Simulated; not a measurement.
# Si: interstitial F

Aim: put interstitial F into a supercell of Si (I4/mmm host), relax it, and see where its spin, its levels and any extra charge sit.

Program: an electronic-structure code. Level of theory: DFT PBE, scalar-relativistic, plane waves, PAW. These are calculated values, not measurements.

## Step 1: The starting structure

The structure is tetragonal, space group I4/mmm (No. 139). The conventional cell has a = 6.651 Å, b = 6.651 Å, c = 3.845 Å, α = 90.00°, β = 90.00°, γ = 90.00°. Si (site symmetry m2m) is surrounded by 4 Si at 2.34 to 2.38 Å.

As a file:

```xyz
64
Lattice="6.6509 6.6509 3.8448 -9.9763 3.3254 1.9224 3.3254 -9.9763 9.6119" Properties=species:S:1:pos:R:3 pbc="T T T"
Si   -5.4617   -5.4617   11.5343
Si   -2.1363   -2.1363    9.6119
Si   -5.4617    1.1892    3.8448
Si    1.1892    1.1892    7.6895
Si    4.5146    4.5146    5.7672
Si    1.1892   -5.4617   11.5343
Si    4.5146   -2.1363    9.6119
Si   -2.1363   -2.1363    5.7672
Si    1.1892    1.1892    3.8448
Si    1.1892   -5.4617    7.6895
Si   -2.1363    4.5146    9.6119
Si   -2.1363   -2.1363   13.4567
Si    1.1892    1.1892   11.5343
Si   -5.4617    1.1892    7.6895
Si   -2.1363    4.5146    5.7672
Si    4.5146   -2.1363   13.4567
Si   -4.5146    2.1363    1.9224
Si    2.1363   -4.5146    9.6119
Si    5.4617   -1.1892    7.6895
Si   -1.1892   -1.1892    3.8448
Si    2.1363    2.1363    1.9224
Si    2.1363   -4.5146    5.7672
Si   -1.1892    5.4617    7.6895
Si   -1.1892   -1.1892   11.5343
Si    2.1363    2.1363    9.6119
Si   -4.5146    2.1363    5.7672
Si   -1.1892    5.4617    3.8448
Si   -4.5146   -4.5146    9.6119
Si   -1.1892   -1.1892    7.6895
Si    5.4617   -1.1892   11.5343
Si    2.1363    2.1363    5.7672
Si    5.4617    5.4617    3.8448
Si    2.1363   -8.7872    9.6119
Si   -4.5146   -2.1363    9.6119
Si   -1.1892    1.1892    7.6895
Si   -7.8401    1.1892    3.8448
Si   -1.1892   -5.4617   11.5343
Si   -4.5146   -2.1363    5.7672
Si    2.1363    4.5146    5.7672
Si    2.1363   -2.1363    9.6119
Si    5.4617    1.1892    7.6895
Si   -1.1892    1.1892    3.8448
Si    5.4617   -5.4617   11.5343
Si   -1.1892   -5.4617    7.6895
Si    2.1363   -2.1363    5.7672
Si   -1.1892    1.1892   11.5343
Si   -4.5146    4.5146    5.7672
Si    2.1363   -2.1363   13.4567
Si   -2.1363   -4.5146    9.6119
Si    1.1892   -1.1892    7.6895
Si    4.5146    2.1363    5.7672
Si   -2.1363    2.1363    1.9224
Si    4.5146   -4.5146    9.6119
Si    1.1892   -1.1892    3.8448
Si   -2.1363    8.7872    5.7672
Si   -2.1363    2.1363    9.6119
Si    1.1892    5.4617    7.6895
Si   -5.4617    5.4617    3.8448
Si    1.1892   -1.1892   11.5343
Si   -5.4617   -1.1892    7.6895
Si   -2.1363    2.1363    5.7672
Si    4.5146    2.1363    9.6119
Si    1.1892    5.4617    3.8448
Si    7.8401   -1.1892   11.5343
```

The runs take a perfect supercell of 64 atoms; the defect goes to fractional position (0.167, 0.917, 0.750).

## Step 2: The perfect supercell

Contents of input.yaml:

```yaml
crystal:
  lattice:
    - [6.650888, 6.650889, 3.844771]
    - [-9.976333, 3.325444, 1.922386]
    - [3.325444, -9.976333, 9.611928]
  atoms:
    - { symbol: Si, position: [0.134101, 0.9553, 0.9553] }
    - { symbol: Si, position: [0.384101, 0.7053, 0.7053] }
    - { symbol: Si, position: [0.134101, 0.7053, 0.2053] }
    - { symbol: Si, position: [0.634101, 0.4553, 0.4553] }
    - { symbol: Si, position: [0.884101, 0.2053, 0.2053] }
    - { symbol: Si, position: [0.384101, 0.4553, 0.9553] }
    - { symbol: Si, position: [0.634101, 0.2053, 0.7053] }
    - { symbol: Si, position: [0.134101, 0.4553, 0.4553] }
    - { symbol: Si, position: [0.384101, 0.2053, 0.2053] }
    - { symbol: Si, position: [0.134101, 0.2053, 0.7053] }
    - { symbol: Si, position: [0.884101, 0.9553, 0.4553] }
    - { symbol: Si, position: [0.634101, 0.9553, 0.9553] }
    - { symbol: Si, position: [0.884101, 0.7053, 0.7053] }
    - { symbol: Si, position: [0.384101, 0.9553, 0.4553] }
    - { symbol: Si, position: [0.634101, 0.7053, 0.2053] }
    - { symbol: Si, position: [0.884101, 0.4553, 0.9553] }
    - { symbol: Si, position: [0.115899, 0.5447, 0.0447] }
    - { symbol: Si, position: [0.365899, 0.2947, 0.7947] }
    - { symbol: Si, position: [0.615899, 0.0447, 0.5447] }
    - { symbol: Si, position: [0.115899, 0.2947, 0.2947] }
    - { symbol: Si, position: [0.365899, 0.0447, 0.0447] }
    - { symbol: Si, position: [0.115899, 0.0447, 0.5447] }
    - { symbol: Si, position: [0.865899, 0.7947, 0.2947] }
    - { symbol: Si, position: [0.615899, 0.7947, 0.7947] }
    - { symbol: Si, position: [0.865899, 0.5447, 0.5447] }
    - { symbol: Si, position: [0.365899, 0.7947, 0.2947] }
    - { symbol: Si, position: [0.615899, 0.5447, 0.0447] }
    - { symbol: Si, position: [0.115899, 0.7947, 0.7947] }
    - { symbol: Si, position: [0.365899, 0.5447, 0.5447] }
    - { symbol: Si, position: [0.865899, 0.2947, 0.7947] }
    - { symbol: Si, position: [0.615899, 0.2947, 0.2947] }
    - { symbol: Si, position: [0.865899, 0.0447, 0.0447] }
    - { symbol: Si, position: [0.0447, 0.134101, 0.9553] }
    - { symbol: Si, position: [0.2947, 0.884101, 0.7053] }
    - { symbol: Si, position: [0.5447, 0.634101, 0.4553] }
    - { symbol: Si, position: [0.0447, 0.884101, 0.2053] }
    - { symbol: Si, position: [0.2947, 0.634101, 0.9553] }
    - { symbol: Si, position: [0.0447, 0.634101, 0.4553] }
    - { symbol: Si, position: [0.7947, 0.384101, 0.2053] }
    - { symbol: Si, position: [0.5447, 0.384101, 0.7053] }
    - { symbol: Si, position: [0.7947, 0.134101, 0.4553] }
    - { symbol: Si, position: [0.2947, 0.384101, 0.2053] }
    - { symbol: Si, position: [0.5447, 0.134101, 0.9553] }
    - { symbol: Si, position: [0.0447, 0.384101, 0.7053] }
    - { symbol: Si, position: [0.2947, 0.134101, 0.4553] }
    - { symbol: Si, position: [0.7947, 0.884101, 0.7053] }
    - { symbol: Si, position: [0.5447, 0.884101, 0.2053] }
    - { symbol: Si, position: [0.7947, 0.634101, 0.9553] }
    - { symbol: Si, position: [0.2053, 0.615899, 0.7947] }
    - { symbol: Si, position: [0.4553, 0.365899, 0.5447] }
    - { symbol: Si, position: [0.7053, 0.115899, 0.2947] }
    - { symbol: Si, position: [0.2053, 0.365899, 0.0447] }
    - { symbol: Si, position: [0.4553, 0.115899, 0.7947] }
    - { symbol: Si, position: [0.2053, 0.115899, 0.2947] }
    - { symbol: Si, position: [0.9553, 0.865899, 0.0447] }
    - { symbol: Si, position: [0.7053, 0.865899, 0.5447] }
    - { symbol: Si, position: [0.9553, 0.615899, 0.2947] }
    - { symbol: Si, position: [0.4553, 0.865899, 0.0447] }
    - { symbol: Si, position: [0.7053, 0.615899, 0.7947] }
    - { symbol: Si, position: [0.2053, 0.865899, 0.5447] }
    - { symbol: Si, position: [0.4553, 0.615899, 0.2947] }
    - { symbol: Si, position: [0.9553, 0.365899, 0.5447] }
    - { symbol: Si, position: [0.7053, 0.365899, 0.0447] }
    - { symbol: Si, position: [0.9553, 0.115899, 0.7947] }
basis:
  ecutwfc: 420
  fft_grid_basis: typed
kpoints:
  mp_grid: { grid: [1, 1, 1] }
hamiltonian:
  xc: pbe
  pseudopotentials: { kind: paw }
scf:
  occupations: { method: gaussian, width: 0.05 }
output:
  forces: true
  stress: false
  eigenvalues: true
  bader: false
  write_density: true
  volumetric_format: npy
```

Launch:

```bash
$ dft run input.yaml --threads 4 --pin off --max-ram 10240MiB --backend cpu --events-out ev --progress --plain --runs-dir out
```

The log of the run, shortened:

```text
Warning: RAYON_NUM_THREADS=4 ignored (pool sized by the plan → 4); use --threads N
[...]
Pseudopotentials: kind: paw
Pseudopotential: Si, paw, valence charge 4, recommended cutoff 420 eV (normal), Si.paw
Functional definition: PBE
[...]
Crystal: 64 atoms, lattice volume = 1360.567 Å³
Basis set: ecut = 420 eV, 26559 PW (Γ), exchange–correlation on 144×144×192 points (8 copies of the dense FFT grid, shifted against one another)
Bands: 192, of which v1, the nominal top of the filled ones, is band 128 counted from 1 (127 counted from 0)
Symmetry: 32 space group operations
Space group: I4/mmm (ITA 139), of the structure as read, at distance tolerance 1.1e-4 Å
k-points: 1
[...]
SCF iter   7: F=-40683.905815 eV  HF=-40683.905815 eV  |F-HF|=8.58e-9  |Δ(HF+E_count)|=   1.15e-7  Δρ=7.70e-7  dr2=1.49e-8  ethr=3.91e-11  ⟨swp⟩=11.0  Hψ=652  notcnv=0
[...]
SCF converged after 7 iterations
Free energy (F): -40683.905815 eV
[...]
E sigma→0 (E₀):  -40683.905815 eV
Fermi energy:    5.932185 eV
[...]
--- Forces (eV/Å), atoms counted from 1 ---
  atom   1  Si     0.01428830     0.00999230    -0.23349953
  atom   2  Si     0.01428830     0.00999230    -0.23349953
  atom   3  Si     0.01428830     0.00999230    -0.23349953
  atom   4  Si     0.01428830     0.00999230    -0.23349953
  atom   5  Si     0.01428830     0.00999230    -0.23349953
  atom   6  Si     0.01428830     0.00999230    -0.23349953
  atom   7  Si     0.01428830     0.00999230    -0.23349953
  atom   8  Si     0.01428830     0.00999230    -0.23349953
[...]
--- Band table (eV) ---
[...]
```

Wall time 11 s (4 threads of Arm Neoverse N1, shared host); peak memory 1.1 GiB.

## Step 3: Relaxing the defect cell

Atoms within 3.2 Å of the site are nudged at random by about 0.03 Å, and the nearest get small starting moments, so that symmetry and spin can break.

Changes to input.yaml since step 2:

```diff
@@ -6,3 +6,3 @@
   atoms:
-    - { symbol: Si, position: [0.134101, 0.9553, 0.9553] }
+    - { symbol: Si, position: [0.1346881256, 0.9549399409, 0.9581362563], spin: 0.5 }
     - { symbol: Si, position: [0.384101, 0.7053, 0.7053] }
@@ -18,3 +18,3 @@
     - { symbol: Si, position: [0.634101, 0.9553, 0.9553] }
-    - { symbol: Si, position: [0.884101, 0.7053, 0.7053] }
+    - { symbol: Si, position: [0.8881775387, 0.7111019343, 0.7042924935], spin: 0.5 }
     - { symbol: Si, position: [0.384101, 0.9553, 0.4553] }
@@ -33,3 +33,3 @@
     - { symbol: Si, position: [0.615899, 0.5447, 0.0447] }
-    - { symbol: Si, position: [0.115899, 0.7947, 0.7947] }
+    - { symbol: Si, position: [0.1152714641, 0.7967975317, 0.7959440344], spin: 0.5 }
     - { symbol: Si, position: [0.365899, 0.5447, 0.5447] }
@@ -39,3 +39,3 @@
     - { symbol: Si, position: [0.0447, 0.134101, 0.9553] }
-    - { symbol: Si, position: [0.2947, 0.884101, 0.7053] }
+    - { symbol: Si, position: [0.2941007069, 0.8807351279, 0.7052588974], spin: 0.5 }
     - { symbol: Si, position: [0.5447, 0.634101, 0.4553] }
@@ -58,3 +58,3 @@
     - { symbol: Si, position: [0.2053, 0.365899, 0.0447] }
-    - { symbol: Si, position: [0.4553, 0.115899, 0.7947] }
+    - { symbol: Si, position: [0.4551185955, 0.1148313299, 0.7943639488], spin: 0.5 }
     - { symbol: Si, position: [0.2053, 0.115899, 0.2947] }
@@ -65,3 +65,3 @@
     - { symbol: Si, position: [0.7053, 0.615899, 0.7947] }
-    - { symbol: Si, position: [0.2053, 0.865899, 0.5447] }
+    - { symbol: Si, position: [0.2039491518, 0.8660165068, 0.5423410382], spin: 0.5 }
     - { symbol: Si, position: [0.4553, 0.615899, 0.2947] }
@@ -70,2 +70,5 @@
     - { symbol: Si, position: [0.9553, 0.115899, 0.7947] }
+    - { symbol: F, position: [0.1706787981, 0.923335727, 0.7534082607], spin: 0.5 }
+magnetization:
+  spin_polarized: true
 basis:
@@ -83,5 +86,10 @@
   stress: false
-  eigenvalues: true
+  eigenvalues: false
   bader: false
-  write_density: true
+  write_density: false
   volumetric_format: npy
+  populations: true
+relax:
+  adjacent_minimum: "off"
+  max_steps: 30
+  f_tol: 0.05
```

Launch:

```bash
$ dft run input.yaml --threads 4 --pin off --max-ram 10240MiB --backend cpu --events-out ev --progress --plain --runs-dir out
```

The log of the run:

```text
settings of this run that can trade accuracy for cost: output.eigenvalues: false. Do not mix this run's numbers with those of runs without the same settings; the input reference describes each key
Warning: RAYON_NUM_THREADS=4 ignored (pool sized by the plan → 4); use --threads N
Engine: dft, aarch64-unknown-linux-gnu
[... 2 set-up lines as earlier in the session ...]
Pseudopotential: F, paw, valence charge 7, recommended cutoff 420 eV (normal), F.paw
[... 1 set-up line as earlier in the session ...]
  parameter kappa = 0.804
  parameter beta = 0.06672455060314922
  exchange = pbe_x(kappa = kappa, mu = beta*pi^2/3)
  correlation = pbe_c(beta = beta)
Crystal: 65 atoms, lattice volume = 1360.567 Å³
Basis set: ecut = 420 eV, 26559 PW (Γ), exchange–correlation on 144×144×192 points (8 copies of the dense FFT grid, shifted against one another)
Bands: 199, of which v1, the nominal top of the filled ones, is band 132 counted from 1 (131 counted from 0)
Symmetry: 1 space group operations
Space group: P1 (ITA 1), of the structure as read, at distance tolerance 1.1e-4 Å
Magnetic group: BNS 1.1 (UNI 1), of the structure as read, at distance tolerance 1.1e-4 Å
k-points: 1
Non-local potential: Si, projectors of the file, l = 0: 2, l = 1: 2, l = 2: 2
Non-local potential: F, projectors of the file, l = 0: 2, l = 1: 2, l = 2: 1
PAW form: soft (Blöchl's): semilocal exchange-correlation on the pseudo side does not see the compensation charge
PAW one-centre angular grid: Si, 110 points (default); XC on 64 Gauss nodes
PAW one-centre angular grid: F, 110 points (default); XC on 64 Gauss nodes
Initial density: superposition of atomic densities (chi_scale 0.1, normalization cell, long waves 9 % of neutral atoms (reshape's long-wave potential 1.09 eV rms, cloud 1.68 Å wide))
Starting moments: Σ|m| = 3.5 μB on 7 of 65 sites
Initial wavefunctions: pseudopotential atomic-orbital guess
Functional: x = pbe(κ = 0.804, μ = 0.2195149727645171), c = pbe(β = 0.06672455060314922)
SCF iter   1: F=—  HF=-41539.433459 eV  |F-HF|=—  |Δ(HF+E_count)|=         —  Δρ=7.16e-2 (↑7.16e-2 ↓6.25e-2)  dr2=6.03e2  dr2_m=4.10e-1  M=0.533 μB ∫|m|=1.008 μB  β_m=0.30  ethr=3.10e-3  ⟨swp⟩=7.0  Hψ=2061  notcnv=0  defer=31
preconditioner: auto → Kerker (q_TF=auto, 2.075 Å⁻¹)  [metal: Δε(μ)=0.044 eV  Ē_g=7.948 eV  σ=0.050 eV  W_gap=0.47  n_scr=204 (ndim 8)  ℏωp=16.3 eV  f_vac=0.000  D(μ)=23.80/eV (n_scr^D=128)]
spin=Collinear: Kerker preconditioning applied to the charge; magnetization (m = ρ↑ − ρ↓) channel mixes plain (no charge-response kernel on spin).
SCF iter   2: F=—  HF=-41501.916073 eV  |F-HF|=—  |Δ(HF+E_count)|=    3.75e1  Δρ=2.65e-2 (↑2.38e-2 ↓2.65e-2)  dr2=6.42e1  dr2_m=2.47e-1  M=0.057 μB ∫|m|=0.564 μB  β_m=0.30  ethr=3.10e-3  ⟨swp⟩=5.0  Hψ=1958  notcnv=0  defer=117
SCF iter   3: F=—  HF=-41496.509127 eV  |F-HF|=—  |Δ(HF+E_count)|=    5.41e0  Δρ=1.63e-2 (↑1.56e-2 ↓1.63e-2)  dr2=4.15e1  dr2_m=1.26e-1  M=0.072 μB ∫|m|=0.444 μB  β_m=0.30  ethr=3.10e-3  ⟨swp⟩=3.0  Hψ=734  notcnv=0  defer=118
SCF iter   4: F=—  HF=-41490.513099 eV  |F-HF|=—  |Δ(HF+E_count)|=    6.00e0  Δρ=1.12e-2 (↑1.12e-2 ↓8.74e-3)  dr2=7.91e0  dr2_m=4.82e-2  M=0.711 μB ∫|m|=0.828 μB  β_m=0.30  ethr=3.10e-3  ⟨swp⟩=8.5  Hψ=1087  notcnv=0  defer=117
SCF iter   5: F=—  HF=-41489.359584 eV  |F-HF|=—  |Δ(HF+E_count)|=    1.15e0  Δρ=3.80e-3 (↑3.80e-3 ↓3.17e-3)  dr2=1.91e0  dr2_m=2.76e-2  M=0.838 μB ∫|m|=0.929 μB  β_m=0.30  ethr=3.01e-3  ⟨swp⟩=4.5  Hψ=746  notcnv=0  defer=120
SCF iter   6: F=—  HF=-41489.238793 eV  |F-HF|=—  |Δ(HF+E_count)|=   1.21e-1  Δρ=3.33e-3 (↑2.95e-3 ↓3.33e-3)  dr2=7.57e-1  dr2_m=1.66e-2  M=0.913 μB ∫|m|=0.999 μB  β_m=0.30  ethr=7.25e-4  ⟨swp⟩=4.0  Hψ=561  notcnv=0  defer=122
Mixer restart at iter 6: flushing history
spin-set hold released at iteration 6 (site moments contracting): the magnetisation degrees of freedom join the quasi-Newton model from the next iteration; the mixer history was flushed
[... 157 lines left out ...]
    - { symbol: Si, position: [0.545109157424988, 0.1335107730361148, 0.954827469445803] }
    - { symbol: Si, position: [0.05171688031390781, 0.38471063236778036, 0.7025556886328654] }
    - { symbol: Si, position: [0.295267408818614, 0.1381319176476563, 0.4534232481846847] }
    - { symbol: Si, position: [0.7921027598332416, 0.8847455176966996, 0.706583643594795] }
    - { symbol: Si, position: [0.546993050294576, 0.8844103475042844, 0.20395752132248793] }
    - { symbol: Si, position: [0.7929597766418396, 0.6357203536414839, 0.9559052781133061] }
    - { symbol: Si, position: [0.2084877651778887, 0.6160470372404812, 0.7947718898292538] }
    - { symbol: Si, position: [0.45504222426701896, 0.36851295156079567, 0.5441815009618634] }
    - { symbol: Si, position: [0.705104554426363, 0.11665428762565855, 0.2951489882212369] }
    - { symbol: Si, position: [0.20405696101690676, 0.36491376241121765, 0.04426064709709125] }
    - { symbol: Si, position: [0.47248877884808876, 0.1237862460228748, 0.7941699360402916] }
    - { symbol: Si, position: [0.20381358238529235, 0.11768682105880321, 0.29358027255225705] }
    - { symbol: Si, position: [0.949554679622954, 0.8673171196799101, 0.051509298286711636] }
    - { symbol: Si, position: [0.7046500445529302, 0.8671435548790375, 0.5464633963725465] }
    - { symbol: Si, position: [0.954753400566713, 0.6145793316176333, 0.2951102198864114] }
    - { symbol: Si, position: [0.45563578065826804, 0.8657034343525953, 0.04444397338021208] }
    - { symbol: Si, position: [0.6947769517767416, 0.6149451209121233, 0.7967068192901025] }
    - { symbol: Si, position: [0.20868017828020236, 0.866131090509642, 0.5355486710783048] }
    - { symbol: Si, position: [0.45441880333781925, 0.6169168513289642, 0.29551216834660476] }
    - { symbol: Si, position: [0.9552547542532426, 0.36605738204523014, 0.5440532107269956] }
    - { symbol: Si, position: [0.7046993035359619, 0.36557195700689615, 0.04505012998950489] }
    - { symbol: Si, position: [0.9540750225990307, 0.11589548326449639, 0.7952172053066828] }
    - { symbol: F, position: [0.18183811998809746, 0.8953962869459408, 0.7531903612559383] }
--- Löwdin populations: 65 sites ---
  site symbol       q [e]    m [muB]
     0     Si      3.9657     0.0144
     1     Si      3.9779     0.0190
     2     Si      3.9574     0.0014
     3     Si      3.9588     0.0201
     4     Si      3.9541     0.0058
     5     Si      3.9588     0.0015
     6     Si      3.9594     0.0057
     7     Si      3.9563     0.0104
     8     Si      3.9624     0.0234
     9     Si      3.9481     0.0016
    10     Si      3.9547     0.0077
    11     Si      3.9602     0.0116
    12     Si      3.9689     0.0178
    13     Si      3.9525     0.0083
    14     Si      3.9551     0.0009
    15     Si      3.9577     0.0010
    16     Si      3.9558     0.0012
    17     Si      3.9533     0.0028
    18     Si      3.9644     0.0084
    19     Si      3.9600     0.0171
    20     Si      3.9514     0.0185
    21     Si      3.9533     0.0056
    22     Si      3.9586     0.0025
    23     Si      3.9560     0.0222
    24     Si      3.9598     0.0270
    25     Si      3.9545    -0.0008
    26     Si      3.9573     0.0022
    27     Si      3.6280     0.1682
    28     Si      3.9657     0.0262
    29     Si      3.9588     0.0000
    30     Si      3.9569     0.0186
    31     Si      3.9555     0.0187
    32     Si      3.9604     0.0039
    33     Si      3.5889     0.1141
    34     Si      3.9636     0.0109
    35     Si      3.9607     0.0042
    36     Si      3.9626     0.0136
    37     Si      3.9573     0.0048
    38     Si      3.9617     0.0079
    39     Si      3.9571     0.0119
    40     Si      3.9657     0.0132
    41     Si      3.9617     0.0073
    42     Si      3.9611     0.0103
    43     Si      3.9660     0.0072
    44     Si      3.9558     0.0079
    45     Si      3.9612     0.0062
    46     Si      3.9654     0.0058
    47     Si      3.9741     0.0110
    48     Si      3.9705     0.0197
    49     Si      3.9592     0.0020
    50     Si      3.9580     0.0022
    51     Si      3.9582     0.0035
    52     Si      3.9676     0.0077
    53     Si      3.9645     0.0099
    54     Si      3.9658     0.0142
    55     Si      3.9677     0.0092
    56     Si      3.9628     0.0141
    57     Si      3.9613     0.0067
    58     Si      3.9572     0.0094
    59     Si      3.9853     0.0118
    60     Si      3.9600    -0.0004
    61     Si      3.9651     0.0095
    62     Si      3.9638     0.0186
    63     Si      3.9666     0.0051
    64      F      7.4109     0.0141
  spilling = 0.010627 (of n_electrons = 263.000000)
settings of this run that can trade accuracy for cost: output.eigenvalues: false. Do not mix this run's numbers with those of runs without the same settings; the input reference describes each key
```

It took 3.8 min on 4 threads of Arm Neoverse N1, shared host; peak memory 1.8 GiB.

| step | energy from step 1 (eV) | largest force component (eV/Å) |
| --- | --- | --- |
| 1 | 0.000 | 7.705 |
| 2 | -1.045 | 4.737 |
| 3 | -1.813 | 1.212 |
| 4 | -2.064 | 0.402 |
| 5 | -2.164 | 0.465 |
| 6 | -2.185 | 0.458 |
| 7 | -2.203 | 0.236 |
| 8 | -2.212 | 0.084 |
| 9 | -2.213 | 0.099 |
| 10 | -2.215 | 0.051 |
| 11 | -2.215 | 0.042 |

[end of part 1 of 3]
